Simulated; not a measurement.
# Rb2PdC2: energy landscapes, part 2 of 2

This session takes Rb2PdC2 and sets out to break the symmetry and see whether a relaxation comes back.

DFT LDA, scalar-relativistic, plane waves, PAW.

## (8) Relaxing from there

Input file input.yaml:

```yaml
crystal:
  lattice:
    - [4.9475337879, -0.2056926262, 0.0516261902]
    - [-2.6519019336, 4.8279843968, 0.1442394048]
    - [0.05153586, 0.1960161432, 5.01642779]
  atoms:
    - { symbol: Rb, position: [0.3515928092, 0.6768870162, 0.2695464092] }
    - { symbol: Rb, position: [0.6564224884, 0.3182765286, 0.7247204361] }
    - { symbol: Pd, position: [-0.0054205317, -0.0023108029, -0.0039886067] }
    - { symbol: C, position: [-0.0026933244, -0.0043254862, 0.3891289735] }
    - { symbol: C, position: [9.85585e-05, 0.0114727443, 0.6205927878] }
basis:
  ecutwfc: 420
kpoints:
  mp_grid: { grid: [6, 6, 4] }
hamiltonian:
  xc: lda
scf:
  occupations: { method: gaussian, width: 0.05 }
output:
  forces: true
  stress: true
  eigenvalues: true
relax:
  adjacent_minimum: "off"
  f_tol: 0.01
  max_steps: 80
  cell: { stress_tol: 0.1 }
```

Launch:

```sh
dft run input.yaml --threads 1 --pin off --max-ram 2560MiB --backend cpu --events-out ev --progress --plain --runs-dir out
```

Log:

```text
Warning: RAYON_NUM_THREADS=1 ignored (pool sized by the plan → 1); use --threads N
Engine: dft, x86_64-unknown-linux-gnu
Pseudopotentials: kind: paw
Pseudopotential: Rb, paw, valence charge 9, recommended cutoff 420 eV (normal), Rb.paw
Pseudopotential: Pd, paw, valence charge 18, recommended cutoff 420 eV (normal), Pd.paw
Pseudopotential: C, paw, valence charge 4, recommended cutoff 420 eV (normal), C.paw
Functional definition: SPW92
  exchange = slater_x
  correlation = pw_c
Crystal: 5 atoms, lattice volume = 116.908 Å³
Basis set: ecut = 420 eV, 2299 PW (Γ)
Bands: 27, of which v1, the nominal top of the filled ones, is band 22 counted from 1 (21 counted from 0)
Symmetry: 1 space group operations
Space group: P1 (ITA 1), of the structure as read, at distance tolerance 4.9e-5 Å
k-points: 76 of 144 (time reversal used)
Non-local potential: Rb, projectors of the file, l = 0: 3, l = 1: 2, l = 2: 2
Non-local potential: Pd, projectors of the file, l = 0: 2, l = 1: 2, l = 2: 2, l = 3: 1
Non-local potential: C, projectors of the file, l = 0: 2, l = 1: 2, l = 2: 1
PAW form: soft (Blöchl's): semilocal exchange-correlation on the pseudo side does not see the compensation charge
PAW frozen core: Rb, regenerated for the run's functional, and the local potential with it (the file was generated under x = pbe(κ = 0.804, μ = 0.2195149727645171), c = pbe(β = 0.06672455060314922))
PAW frozen core: Pd, regenerated for the run's functional, and the local potential with it (the file was generated under x = pbe(κ = 0.804, μ = 0.2195149727645171), c = pbe(β = 0.06672455060314922))
PAW frozen core: C, regenerated for the run's functional, and the local potential with it (the file was generated under x = pbe(κ = 0.804, μ = 0.2195149727645171), c = pbe(β = 0.06672455060314922))
PAW one-centre angular grid: Rb, 110 points (default); XC on 64 Gauss nodes
PAW one-centre angular grid: Pd, 590 points (default); XC on 64 Gauss nodes
PAW one-centre angular grid: C, 110 points (default); XC on 64 Gauss nodes
Initial density: superposition of atomic densities (neutral atoms: chi_scale 0, normalization atom), corrected by the library's trained network
Initial wavefunctions: pseudopotential atomic-orbital guess
Functional: x = slater, c = lda
SCF iter   1: F=—  HF=-13671.083260 eV  |F-HF|=—  |Δ(HF+E_count)|=         —  Δρ=9.59e-3  dr2=1.48e-1  ethr=1.77e-3  ⟨swp⟩=6.3  Hψ=9920  notcnv=0
preconditioner: auto → Resta (q_TF=auto, 2.318 Å⁻¹)  ε∞=4.6  [insulator: Δε(μ)=1.188 eV  Ē_g=10.227 eV  σ=0.050 eV  W_gap=1.00  n_scr=22 (ndim 8)  ℏωp=19.4 eV  f_vac=0.103  D(μ)=0.00/eV (n_scr^D=0)  ε∞_Penn≈4.6]
SCF iter   2: F=—  HF=-13671.055933 eV  |F-HF|=—  |Δ(HF+E_count)|=   2.73e-2  Δρ=5.05e-3  dr2=2.58e-2  ethr=3.37e-4  ⟨swp⟩=2.4  Hψ=3616  notcnv=0  defer=76
SCF iter   3: F=—  HF=-13671.051060 eV  |F-HF|=—  |Δ(HF+E_count)|=   4.87e-3  Δρ=2.03e-3  dr2=4.58e-3  ethr=5.86e-5  ⟨swp⟩=2.0  Hψ=2912  notcnv=0  defer=76
SCF iter   4: F=—  HF=-13671.050050 eV  |F-HF|=—  |Δ(HF+E_count)|=   1.01e-3  Δρ=6.91e-4  dr2=7.03e-4  ethr=1.04e-5  ⟨swp⟩=1.9  Hψ=2068  notcnv=0  defer=76
SCF iter   5: F=—  HF=-13671.049922 eV  |F-HF|=—  |Δ(HF+E_count)|=   1.28e-4  Δρ=1.29e-4  dr2=3.81e-5  ethr=1.60e-6  ⟨swp⟩=2.0  Hψ=2609  notcnv=0  defer=76
SCF iter   6: F=—  HF=-13671.049929 eV  |F-HF|=—  |Δ(HF+E_count)|=   6.70e-6  Δρ=5.39e-5  dr2=5.52e-6  ethr=8.67e-8  ⟨swp⟩=2.4  Hψ=3184  notcnv=0  defer=76
SCF iter   7: F=—  HF=-13671.049929 eV  |F-HF|=—  |Δ(HF+E_count)|=   2.25e-7  Δρ=2.55e-5  dr2=1.01e-6  ethr=1.25e-8  ⟨swp⟩=2.0  Hψ=3196  notcnv=0  defer=76
SCF iter   8: F=-13671.049929 eV  HF=-13671.049929 eV  |F-HF|=3.04e-8  |Δ(HF+E_count)|=   6.67e-9  Δρ=5.36e-6  dr2=3.70e-8  ethr=2.27e-10  ⟨swp⟩=9.5  Hψ=11333  notcnv=0
SCF 1 converged in 8 iterations: F = -13671.049929 eV  dr2 = 3.70e-8
relax step   1: F+E_penalty+E_count = -13671.04992880 eV  Δ(F+E_penalty+E_count) = +0.000e0 eV  max|allowed force component| = 8.475e0 eV/Å  Δτ_max = 0.0000 Å  P = +7.936 GPa  Ω = 116.908 Å³  (8 SCF iters, dr2 threshold 1.00e-7 eV, accepted)
Crystal: 5 atoms, lattice volume = 120.310 Å³
Basis set: ecut = 420 eV, 2357 PW (Γ)
Initial density: handed on by an earlier stage of this run
Initial wavefunctions: those handed on with the density
iter 1 solved again at ethr=9.82e-4 eV; its pass at ethr=3.10e-3 eV (dr2=4.32e-1 eV) is discarded
SCF iter   1: F=—  HF=-13671.767940 eV  |F-HF|=—  |Δ(HF+E_count)|=         —  Δρ=1.75e-2  dr2=4.36e-1  ethr=9.82e-4  ⟨swp⟩=1.0  Hψ=13265  notcnv=0
preconditioner: auto → Resta (q_TF=auto, 2.307 Å⁻¹)  ε∞=4.6  [insulator: Δε(μ)=1.261 eV  Ē_g=10.097 eV  σ=0.050 eV  W_gap=1.00  n_scr=20 (ndim 8)  ℏωp=19.2 eV  f_vac=0.100  D(μ)=0.00/eV (n_scr^D=0)  ε∞_Penn≈4.6]
SCF iter   2: F=—  HF=-13671.645460 eV  |F-HF|=—  |Δ(HF+E_count)|=   1.22e-1  Δρ=6.83e-3  dr2=4.79e-2  ethr=9.82e-4  ⟨swp⟩=2.4  Hψ=3686  notcnv=0
SCF iter   3: F=—  HF=-13671.633239 eV  |F-HF|=—  |Δ(HF+E_count)|=   1.22e-2  Δρ=3.51e-3  dr2=1.65e-2  ethr=1.09e-4  ⟨swp⟩=2.3  Hψ=4201  notcnv=0  defer=76
SCF iter   4: F=—  HF=-13671.629863 eV  |F-HF|=—  |Δ(HF+E_count)|=   3.38e-3  Δρ=1.06e-3  dr2=1.50e-3  ethr=3.75e-5  ⟨swp⟩=2.0  Hψ=2782  notcnv=0  defer=76
SCF iter   5: F=—  HF=-13671.629421 eV  |F-HF|=—  |Δ(HF+E_count)|=   4.41e-4  Δρ=2.13e-4  dr2=1.16e-4  ethr=3.40e-6  ⟨swp⟩=2.0  Hψ=3101  notcnv=0  defer=76
SCF iter   6: F=—  HF=-13671.629401 eV  |F-HF|=—  |Δ(HF+E_count)|=   1.98e-5  Δρ=6.67e-5  dr2=9.76e-6  ethr=2.64e-7  ⟨swp⟩=2.1  Hψ=2923  notcnv=0  defer=76
SCF iter   7: F=—  HF=-13671.629401 eV  |F-HF|=—  |Δ(HF+E_count)|=   2.22e-8  Δρ=4.63e-5  dr2=3.57e-6  ethr=2.22e-8  ⟨swp⟩=2.0  Hψ=3184  notcnv=0  defer=76
SCF iter   8: F=-13671.629401 eV  HF=-13671.629401 eV  |F-HF|=3.84e-8  |Δ(HF+E_count)|=   4.61e-7  Δρ=8.15e-6  dr2=1.13e-7  ethr=1.14e-9  ⟨swp⟩=8.8  Hψ=11148  notcnv=0
SCF 2 converged in 8 iterations: F = -13671.629401 eV  dr2 = 1.13e-7
relax step   2: F+E_penalty+E_count = -13671.62940099 eV  Δ(F+E_penalty+E_count) = -5.795e-1 eV  max|allowed force component| = 8.848e-1 eV/Å  Δτ_max = 0.1860 Å  P = +0.937 GPa  Ω = 120.310 Å³  energy of the carried Pulay correction = -2.731e-3 eV  (8 SCF iters, dr2 threshold 5.00e-7 eV, accepted)
Crystal: 5 atoms, lattice volume = 120.905 Å³
Basis set: ecut = 420 eV, 2375 PW (Γ)
iter 1 solved again at ethr=6.75e-5 eV; its pass at ethr=3.10e-3 eV (dr2=2.97e-2 eV) is discarded
SCF iter   1: F=—  HF=-13671.686489 eV  |F-HF|=—  |Δ(HF+E_count)|=         —  Δρ=4.70e-3  dr2=3.05e-2  ethr=6.75e-5  ⟨swp⟩=1.6  Hψ=12722  notcnv=0
preconditioner: auto → Resta (q_TF=auto, 2.305 Å⁻¹)  ε∞=4.6  [insulator: Δε(μ)=1.444 eV  Ē_g=10.132 eV  σ=0.050 eV  W_gap=1.00  n_scr=20 (ndim 8)  ℏωp=19.1 eV  f_vac=0.095  D(μ)=0.00/eV (n_scr^D=0)  ε∞_Penn≈4.6]
SCF iter   2: F=—  HF=-13671.677868 eV  |F-HF|=—  |Δ(HF+E_count)|=   8.62e-3  Δρ=2.21e-3  dr2=6.66e-3  ethr=6.75e-5  ⟨swp⟩=2.3  Hψ=3176  notcnv=0
SCF iter   3: F=—  HF=-13671.676134 eV  |F-HF|=—  |Δ(HF+E_count)|=   1.73e-3  Δρ=1.36e-3  dr2=2.84e-3  ethr=1.51e-5  ⟨swp⟩=2.0  Hψ=3192  notcnv=0
SCF iter   4: F=—  HF=-13671.675617 eV  |F-HF|=—  |Δ(HF+E_count)|=   5.17e-4  Δρ=3.44e-4  dr2=2.09e-4  ethr=6.46e-6  ⟨swp⟩=2.0  Hψ=2732  notcnv=0
SCF iter   5: F=—  HF=-13671.675567 eV  |F-HF|=—  |Δ(HF+E_count)|=   5.03e-5  Δρ=1.04e-4  dr2=2.31e-5  ethr=4.74e-7  ⟨swp⟩=2.7  Hψ=3118  notcnv=0
SCF iter   6: F=—  HF=-13671.675565 eV  |F-HF|=—  |Δ(HF+E_count)|=   1.45e-6  Δρ=5.63e-5  dr2=5.55e-6  ethr=5.25e-8  ⟨swp⟩=2.0  Hψ=3246  notcnv=0
SCF iter   7: F=—  HF=-13671.675565 eV  |F-HF|=—  |Δ(HF+E_count)|=   2.29e-7  Δρ=1.95e-5  dr2=5.56e-7  ethr=1.26e-8  ⟨swp⟩=2.0  Hψ=3214  notcnv=0
SCF iter   8: F=-13671.675565 eV  HF=-13671.675565 eV  |F-HF|=2.36e-8  |Δ(HF+E_count)|=   1.34e-7  Δρ=3.99e-6  dr2=2.10e-8  ethr=1.14e-9  ⟨swp⟩=6.6  Hψ=9200  notcnv=0
SCF 3 converged in 8 iterations: F = -13671.675565 eV  dr2 = 2.10e-8
relax step   3: F+E_penalty+E_count = -13671.67556522 eV  Δ(F+E_penalty+E_count) = -4.616e-2 eV  max|allowed force component| = 3.414e-1 eV/Å  Δτ_max = 0.0918 Å  P = +0.074 GPa  Ω = 120.905 Å³  energy of the carried Pulay correction = -3.201e-3 eV  (8 SCF iters, dr2 threshold 5.00e-7 eV, accepted)
[... 12 lines left out ...]
relax step   4: F+E_penalty+E_count = -13671.68604085 eV  Δ(F+E_penalty+E_count) = -1.048e-2 eV  max|allowed force component| = 2.682e-1 eV/Å  Δτ_max = 0.0245 Å  P = -0.189 GPa  Ω = 121.687 Å³  energy of the carried Pulay correction = -3.814e-3 eV  (7 SCF iters, dr2 threshold 5.00e-7 eV, accepted)
[... 12 lines left out ...]
relax step   5: F+E_penalty+E_count = -13671.68976028 eV  Δ(F+E_penalty+E_count) = -3.719e-3 eV  max|allowed force component| = 2.766e-2 eV/Å  Δτ_max = 0.0204 Å  P = -0.020 GPa  Ω = 121.631 Å³  energy of the carried Pulay correction = -3.771e-3 eV  (7 SCF iters, dr2 threshold 5.00e-7 eV, accepted)
[... 11 lines left out ...]
relax step   6: F+E_penalty+E_count = -13671.68988104 eV  Δ(F+E_penalty+E_count) = -1.208e-4 eV  max|allowed force component| = 6.915e-3 eV/Å  Δτ_max = 0.0030 Å  P = -0.001 GPa  Ω = 121.557 Å³  energy of the carried Pulay correction = -3.713e-3 eV  (6 SCF iters, dr2 threshold 4.78e-8 eV, accepted)
[... 11 lines left out ...]
relax step   7: F+E_penalty+E_count = -13671.70036098 eV  Δ(F+E_penalty+E_count) = -1.048e-2 eV  max|allowed force component| = 1.734e-2 eV/Å  Δτ_max = 0.0000 Å  P = +0.093 GPa  Ω = 121.557 Å³  stress off target by 2.29e-1 GPa  SCF on the basis re-selected at this cell (its energy is not comparable with the rows above)  (7 SCF iters)
[... 12 lines left out ...]
relax step   8: F+E_penalty+E_count = -13671.70089621 eV  Δ(F+E_penalty+E_count) = -5.352e-4 eV  max|allowed force component| = 7.879e-3 eV/Å  Δτ_max = 0.0039 Å  P = +0.016 GPa  Ω = 121.821 Å³  energy of the carried Pulay correction = -1.911e-4 eV  (6 SCF iters, dr2 threshold 1.32e-7 eV, accepted)
iter 1 solved again at ethr=1.65e-7 eV; its pass at ethr=3.10e-3 eV (dr2=7.26e-5 eV) is discarded
SCF iter   1: F=—  HF=-13671.701129 eV  |F-HF|=—  |Δ(HF+E_count)|=         —  Δρ=4.38e-5  dr2=1.75e-7  ethr=1.65e-7  ⟨swp⟩=4.7  Hψ=16834  notcnv=0
preconditioner: auto → Resta (q_TF=auto, 2.302 Å⁻¹)  ε∞=4.5  [insulator: Δε(μ)=1.513 eV  Ē_g=10.124 eV  σ=0.050 eV  W_gap=1.00  n_scr=20 (ndim 8)  ℏωp=19.0 eV  f_vac=0.097  D(μ)=0.00/eV (n_scr^D=0)  ε∞_Penn≈4.5]
SCF iter   2: F=—  HF=-13671.701129 eV  |F-HF|=—  |Δ(HF+E_count)|=   1.35e-7  Δρ=2.21e-5  dr2=3.60e-8  ethr=3.98e-10  ⟨swp⟩=2.3  Hψ=3778  notcnv=0
SCF iter   3: F=—  HF=-13671.701129 eV  |F-HF|=—  |Δ(HF+E_count)|=   7.39e-7  Δρ=7.48e-6  dr2=9.24e-9  ethr=8.19e-11  ⟨swp⟩=2.0  Hψ=2628  notcnv=0
SCF iter   4: F=—  HF=-13671.701130 eV  |F-HF|=—  |Δ(HF+E_count)|=   8.82e-8  Δρ=8.11e-7  dr2=6.97e-10  ethr=2.10e-11  ⟨swp⟩=2.0  Hψ=3165  notcnv=0
SCF iter   5: F=-13671.701130 eV  HF=-13671.701130 eV  |F-HF|=1.27e-11  |Δ(HF+E_count)|=  8.82e-10  Δρ=2.59e-7  dr2=9.51e-11  ethr=1.00e-12  ⟨swp⟩=6.0  Hψ=9216  notcnv=0
SCF 9 converged in 5 iterations: F = -13671.701130 eV  dr2 = 9.51e-11
relax step   9: F+E_penalty+E_count = -13671.70112957 eV  Δ(F+E_penalty+E_count) = -2.334e-4 eV  max|allowed force component| = 7.925e-3 eV/Å  Δτ_max = 0.0000 Å  P = +0.017 GPa  Ω = 121.821 Å³  stress off target by 4.85e-2 GPa  SCF on the basis re-selected at this cell (its energy is not comparable with the rows above)  (5 SCF iters)
basis re-selected at this cell: Δ(F+E_penalty+E_count) = -2.334e-4 eV, ΔP = +0.000 GPa vs the last step (what re-selecting the basis moved, of the pressure what is left beyond the Pulay correction that the steps carried, after the strain that the cell walked since its last selection, with what the two solves' SCF thresholds leave and, on support functions, any second-order correction that the steps lacked; it is no measure of the basis error at this ecutwfc). This SCF's stress stands 4.85e-2 GPa from its target on what of the cell is left free (relax.cell.stress_tol is 1.00e-1 GPa) and its largest allowed force component is 7.92e-3 eV/Å (relax.f_tol is 1.00e-2 eV/Å): within both
SCF converged after 5 iterations
Free energy (F): -13671.701130 eV
Harris-Foulkes:  -13671.701130 eV  (|F-HF|=1.27e-11)
Internal energy: -13671.701130 eV  (E = F + TS)
E sigma→0 (E₀):  -13671.701130 eV
Fermi energy:    6.507951 eV
--- Per-component energies (eV) ---
  E_band       = -507.854958
  E_kinetic    = 1078.095400
  E_local      = -4839.306166  (includes V_loc(G=0)·N_el)
  E_nonlocal   = 634.802573
  E_hartree    = 1823.709076
  E_xc         = -520.666064
  E_vxc        = -601.959681  (∫ρ·V_xc dr)
  E_paw        = -8853.239340  (= ΣΔE_a)
  E_vpaw       = -426.905454  (= ΣTr[D̂ρ^β])
  E_aug_tail   = 0.000191  (compensation charges beyond the density's cutoff)
  E_ewald      = -2996.445717
  E_core_change = 1.348917  (= ΣΔE_core)
  E_smearing   = -0.000000  (= −TS)
  E_closure    = 0.000000  (closes the sum)
  Σ components = -13671.701130   (vs F -13671.701130, Δ=0.00e0)
--- Forces (eV/Å), atoms counted from 1 ---
  atom   1  Rb     0.00017864     0.00026337     0.00004564
  atom   2  Rb    -0.00016532    -0.00022401     0.00010613
  atom   3  Pd     0.00000200    -0.00003947     0.00006350
  atom   4  C      0.00009988     0.00006430     0.00770735
  atom   5  C     -0.00011519    -0.00006422    -0.00792521
  max |Σ_I F_I| component: 2.59e-6 eV/Å
--- Stress (GPa, compression-positive) ---
        0.028559       0.015380      -0.011283
        0.015380       0.001228      -0.019375
       -0.011283      -0.019375       0.019893
  P = ⅓ Tr σ = 0.0166 GPa (0.166 kbar)
--- Band table (eV; the first three rows and the last of 76) ---
  k-point 0: bands = ["-77.3060", "-43.4351", "-42.9536", "-42.9535", "-20.8124", "-20.7045", "-7.2210", "-5.1722", "-5.0580", "-5.0532", "-4.7602", "-4.7580", "-4.7263", "0.4621", "1.1606", "3.3053", "3.3059", "3.6761", "3.6765", "4.2323", "4.5334", "4.5342", "9.4767", "9.6831", "10.7944", "10.8078", "11.0582"]
  k-point 1: bands = ["-77.3060", "-43.4351", "-42.9536", "-42.9535", "-20.8008", "-20.7154", "-7.1584", "-5.1280", "-5.0199", "-5.0150", "-4.8147", "-4.7968", "-4.7945", "-0.7278", "2.6056", "2.6062", "2.6635", "4.3828", "4.5214", "4.5226", "4.7876", "4.7887", "9.0846", "9.0960", "9.5024", "10.2518", "11.6664"]
  k-point 2: bands = ["-77.3060", "-43.4352", "-42.9536", "-42.9534", "-20.7848", "-20.7307", "-7.0925", "-5.0076", "-4.9772", "-4.9596", "-4.9531", "-4.8572", "-4.8531", "-1.3068", "2.3068", "2.3076", "3.6703", "4.4810", "4.5234", "4.5249", "5.7202", "5.7208", "7.9839", "7.9957", "9.6161", "10.5902", "11.7835"]
  k-point 75: bands = ["-77.3060", "-43.4352", "-42.9536", "-42.9535", "-20.7640", "-20.7454", "-7.2180", "-5.3021", "-5.1201", "-5.0588", "-4.8084", "-4.7219", "-4.6123", "-1.1544", "2.2195", "2.4973", "3.8840", "4.4847", "4.5527", "4.8857", "5.7162", "5.7497", "7.2680", "8.5846", "10.4291", "10.5668", "11.0081"]
--- Relaxed structure (7 steps of the walk, 7 accepted, 2 SCFs on fresh bases) ---
  F+E_penalty+E_count = -13671.70112957 eV   max|allowed force component| = 7.925e-3 eV/Å   (the final SCF, on the basis selected at the relaxed cell)
  cell:  # Å, volume = 121.8207 Å³
    - [5.199148459095153, -0.003201453182283539, 0.004020636535013014]
    - [-2.602453235295604, 4.5071672898769055, 0.0059641451882166685]
    - [0.00418806935240347, 0.008341573919595419, 5.200450934466281]
  atoms:
    - { symbol: Rb, position: [0.3331024037382993, 0.6665160779057492, 0.27893293725623347] }
    - { symbol: Rb, position: [0.6668952918459511, 0.33348098427370193, 0.7209827725946003] }
    - { symbol: Pd, position: [1.0728204671202915e-6, 1.7708968612735868e-6, 2.6172816599992757e-5] }
    - { symbol: C, position: [-2.4415264991910863e-6, -4.480319505660926e-5, 0.37880283093955835] }
    - { symbol: C, position: [3.673121781798015e-6, 4.59701187443286e-5, 0.6212552862930077] }
```

It took 6.6 min on 1 thread of Intel Xeon at 2.50GHz (Skylake/Cascade Lake), shared host; peak memory 0.5 GiB.

Relaxation path:

```csv
step,E - E(step 1) (eV/cell),largest force component (eV/Å),pressure (GPa),volume (Å³)
1,0.0000,8.4752,7.94,116.91
2,-0.5795,0.8848,0.94,120.31
3,-0.6256,0.3414,0.07,120.91
4,-0.6361,0.2682,-0.19,121.69
5,-0.6398,0.0277,-0.02,121.63
6,-0.6400,0.0069,0.00,121.56
7,-0.6504,0.0173,0.09,121.56
8,-0.6510,0.0079,0.02,121.82
9,-0.6512,0.0079,0.02,121.82
```

Step 1 is the start. Steps 7, 9 each repeat the geometry before them on a plane-wave basis chosen anew, so the energy can jump there without any move.

|  | before | after | change |
| --- | --- | --- | --- |
| a (Å) | 4.952 | 5.199 | +5.0 % |
| b (Å) | 5.510 | 5.205 | -5.5 % |
| c (Å) | 5.021 | 5.200 | +3.6 % |
| α (°) | 86.82 | 89.88 | +3.5 % |
| β (°) | 88.91 | 89.91 | +1.1 % |
| γ (°) | 121.13 | 120.04 | -0.9 % |
| volume (Å³/atom) | 23.38 | 24.36 | +4.2 % |
| shortest distance (Å) | 1.170 | 1.261 | +7.8 % |
| space group (0.01 Å) | P1 | P-1 | changed |

## (9) What came out

This closing draws on all 2 parts. Changes of volume or cell count from the first structure of part 1.

```
                                                                           quantity                                      value
                    cost of the disturbance (symmetry broken, then relaxed, step 3)                              85.0 meV/atom
  end of the relaxation, from the reference (symmetry broken, then relaxed, step 3)                              +9.3 meV/atom
                          final space group (symmetry broken, then relaxed, step 3)    P-1 (tolerance 0.05 Å; reference P-3m1)
                  cost of the disturbance (test of stability by relaxation, step 6)                             130.2 meV/atom
end of the relaxation, from the reference (test of stability by relaxation, step 6)                              -0.0 meV/atom
                        final space group (test of stability by relaxation, step 6)  P-3m1 (tolerance 0.05 Å; reference P-3m1)
                            volume change (test of stability by relaxation, step 6)                                    -0.07 %
```

In words: Symmetry broken, then relaxed, step 3: it ends 9.3 meV/atom above the reference, since the strained cell was held fixed. Test of stability by relaxation, step 6: the relaxation returns to the undisturbed structure, within 1.5 meV/atom: a sign of a true local minimum against this disturbance.
